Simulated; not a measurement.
## Molecular dynamics of Al2O3

Input file:

```yaml
crystal:
  lattice:
    - [-2.375243, -1.371347, 8.646856]
    - [2.375243, -1.371347, 8.646856]
    - [0.0, 2.742694, 8.646856]
  atoms:
    - { symbol: Al, position: [0.49094654, 0.51735329, 0.03333372] }
    - { symbol: Al, position: [0.59734199, 0.61519067, 0.15868982] }
    - { symbol: Al, position: [0.35250943, 0.30395664, -0.09670167] }
    - { symbol: Al, position: [0.22968773, 0.26182197, -0.23888129] }
    - { symbol: O, position: [1.06614101, 0.78595141, -0.17755984] }
    - { symbol: O, position: [0.74588913, 0.37303498, 0.5397741] }
    - { symbol: O, position: [0.35149618, 1.08992086, 0.26963307] }
    - { symbol: O, position: [0.81381819, 1.07614608, 0.05315281] }
    - { symbol: O, position: [1.09621972, 0.4532712, 0.41139668] }
    - { symbol: O, position: [0.47411518, 0.7747561, 0.6795064] }
    - { symbol: Al, position: [0.96378528, 1.00007615, 0.54961536] }
    - { symbol: Al, position: [1.07101463, 1.12979492, 0.62635028] }
    - { symbol: Al, position: [0.85533123, 0.81438556, 0.42122398] }
    - { symbol: Al, position: [0.72190183, 0.75279141, 0.30466777] }
    - { symbol: O, position: [0.55671061, 0.20111517, 0.42229252] }
    - { symbol: O, position: [0.28199309, 0.8702898, 0.02922831] }
    - { symbol: O, position: [0.84413618, 0.55640089, -0.22784154] }
    - { symbol: O, position: [0.28104896, 0.59478111, 0.56930619] }
    - { symbol: O, position: [0.63578402, 0.95812641, -0.15283686] }
    - { symbol: O, position: [0.98233085, 0.27306894, 0.17246593] }
basis:
  ecutwfc: 420.0
kpoints:
  mp_grid: { grid: [3, 3, 3] }
hamiltonian:
  xc: pbe
  dispersion: d3bj
  pseudopotentials: { kind: paw, paw: { folder: soft_1 } }
scf:
  occupations: { method: fermi_dirac, width: 0.3 }
  lower_state_search: "off"
md:
  timestep: 1.5
  n_steps: 300
  ensemble: npt_langevin
  temperature: 2450.0
  initial_velocities: maxwell_boltzmann
  seed: 809715
  friction: 0.05
  pressure: 0.0
  fix_cell: [shape]
```

Launched with:

```bash
$ dft run input.yaml --threads 2 --pin off --max-ram 5120MiB --backend cpu --events-out ev --progress --plain --runs-dir out
```

It goes on from the last frame of an earlier run, with new velocities.

Output, in part (step lines):

```
md step     0: t =     0.00 fs  T =  2327.5 K  F+E_penalty+E_count = -11137.09857241 eV  E_kin = 6.017053 eV  conserved = -11132.16455700 eV  P_inst = 21.8594 GPa  V = 168.9915 Å³  selection 1  (9 SCF iters)
[... lines left out ...]
```

The steps, from the saved trajectory:

```tsv
time (fs)	T (K)	potential energy less start (eV)	conserved less start (meV/atom)	P (GPa)	volume (Å³)
0.0	2328	0.000	0.00	21.9	169.0
15.0	2771	-1.723	-0.11	16.2	169.4
30.0	3839	-1.738	-1.16	16.9	171.8
45.0	2691	-0.547	0.38	11.6	174.9
60.0	2755	-0.539	0.35	8.6	178.1
75.0	2451	-1.954	-0.34	2.5	181.0
90.0	2649	-0.327	-0.25	1.9	181.6
105.0	2237	1.316	-0.02	8.6	182.9
120.0	2614	-1.778	-0.29	-1.9	186.2
135.0	2345	0.214	-0.24	-0.1	188.2
150.0	1256	3.548	0.21	0.0	191.2
165.0	2550	1.474	0.07	-3.5	192.3
180.0	2528	-1.353	-0.47	-5.6	190.5
195.0	1882	0.951	-0.08	-3.9	191.4
210.0	2671	1.654	-0.08	-5.2	191.9
225.0	2460	-0.411	-0.15	-3.7	191.3
240.0	1488	0.477	0.27	-4.2	188.6
255.0	2346	-0.652	-0.12	-0.5	187.8
270.0	1617	1.561	0.23	3.9	186.0
285.0	2734	0.315	0.02	4.8	184.9
300.0	2011	-0.753	-0.32	3.9	182.3
315.0	2286	0.134	-0.21	3.1	182.9
330.0	2894	-0.066	-0.93	5.6	183.7
345.0	3029	1.074	-0.87	1.8	186.3
360.0	2784	-0.062	-1.03	3.0	189.3
375.0	2443	1.407	-1.40	2.2	193.6
390.0	2695	1.760	-1.02	-5.7	198.8
405.0	2505	2.041	-1.00	-7.4	202.3
420.0	2181	2.925	-0.73	-7.5	205.0
435.0	2046	3.258	-0.69	-10.9	203.6
450.0	2319	1.975	-1.15	-9.9	202.8
```

All steps were run. The conserved energy stayed within 2.2 meV per atom of its start (net change -1.1 meV per atom), so the integration is sound. A run of 0.45 ps of so small a system gives no equilibrium averages. The cell's volume went from 169 to 203 Å³.

Mean squared displacements from the first frame to the last, about the centre of mass, the cell's change included: Al 0.23 Å², O 0.16 Å².

Last frame:

```xyz
20
Lattice="-2.5241 -1.4573 9.1886 2.5241 -1.4573 9.1886 0.0000 2.9145 9.1886" Properties=species:S:1:pos:R:3
Al 0.408 -1.468 9.231
Al -0.002 -1.374 12.216
Al 0.067 -1.516 5.199
Al 0.026 -1.455 2.538
O -0.774 -3.041 15.108
O -0.487 0.043 15.569
O 2.127 -1.192 15.612
O 1.115 -2.632 17.939
O -1.123 -1.309 17.709
O 0.984 -0.093 17.965
Al -0.101 -1.130 22.790
Al 0.496 -1.306 25.704
Al 0.132 -1.328 19.107
Al 0.537 -1.069 16.433
O -1.032 -0.131 11.247
O 1.313 -1.507 10.874
O -0.811 -2.675 10.984
O 0.516 0.133 12.991
O 1.084 -2.644 13.406
O -1.705 -1.502 13.466
```

Time of the run: 10 min on 2 threads of AMD EPYC 9R45 96-Core Processor (Zen 5) (shared host), peak memory 0.83 GiB.
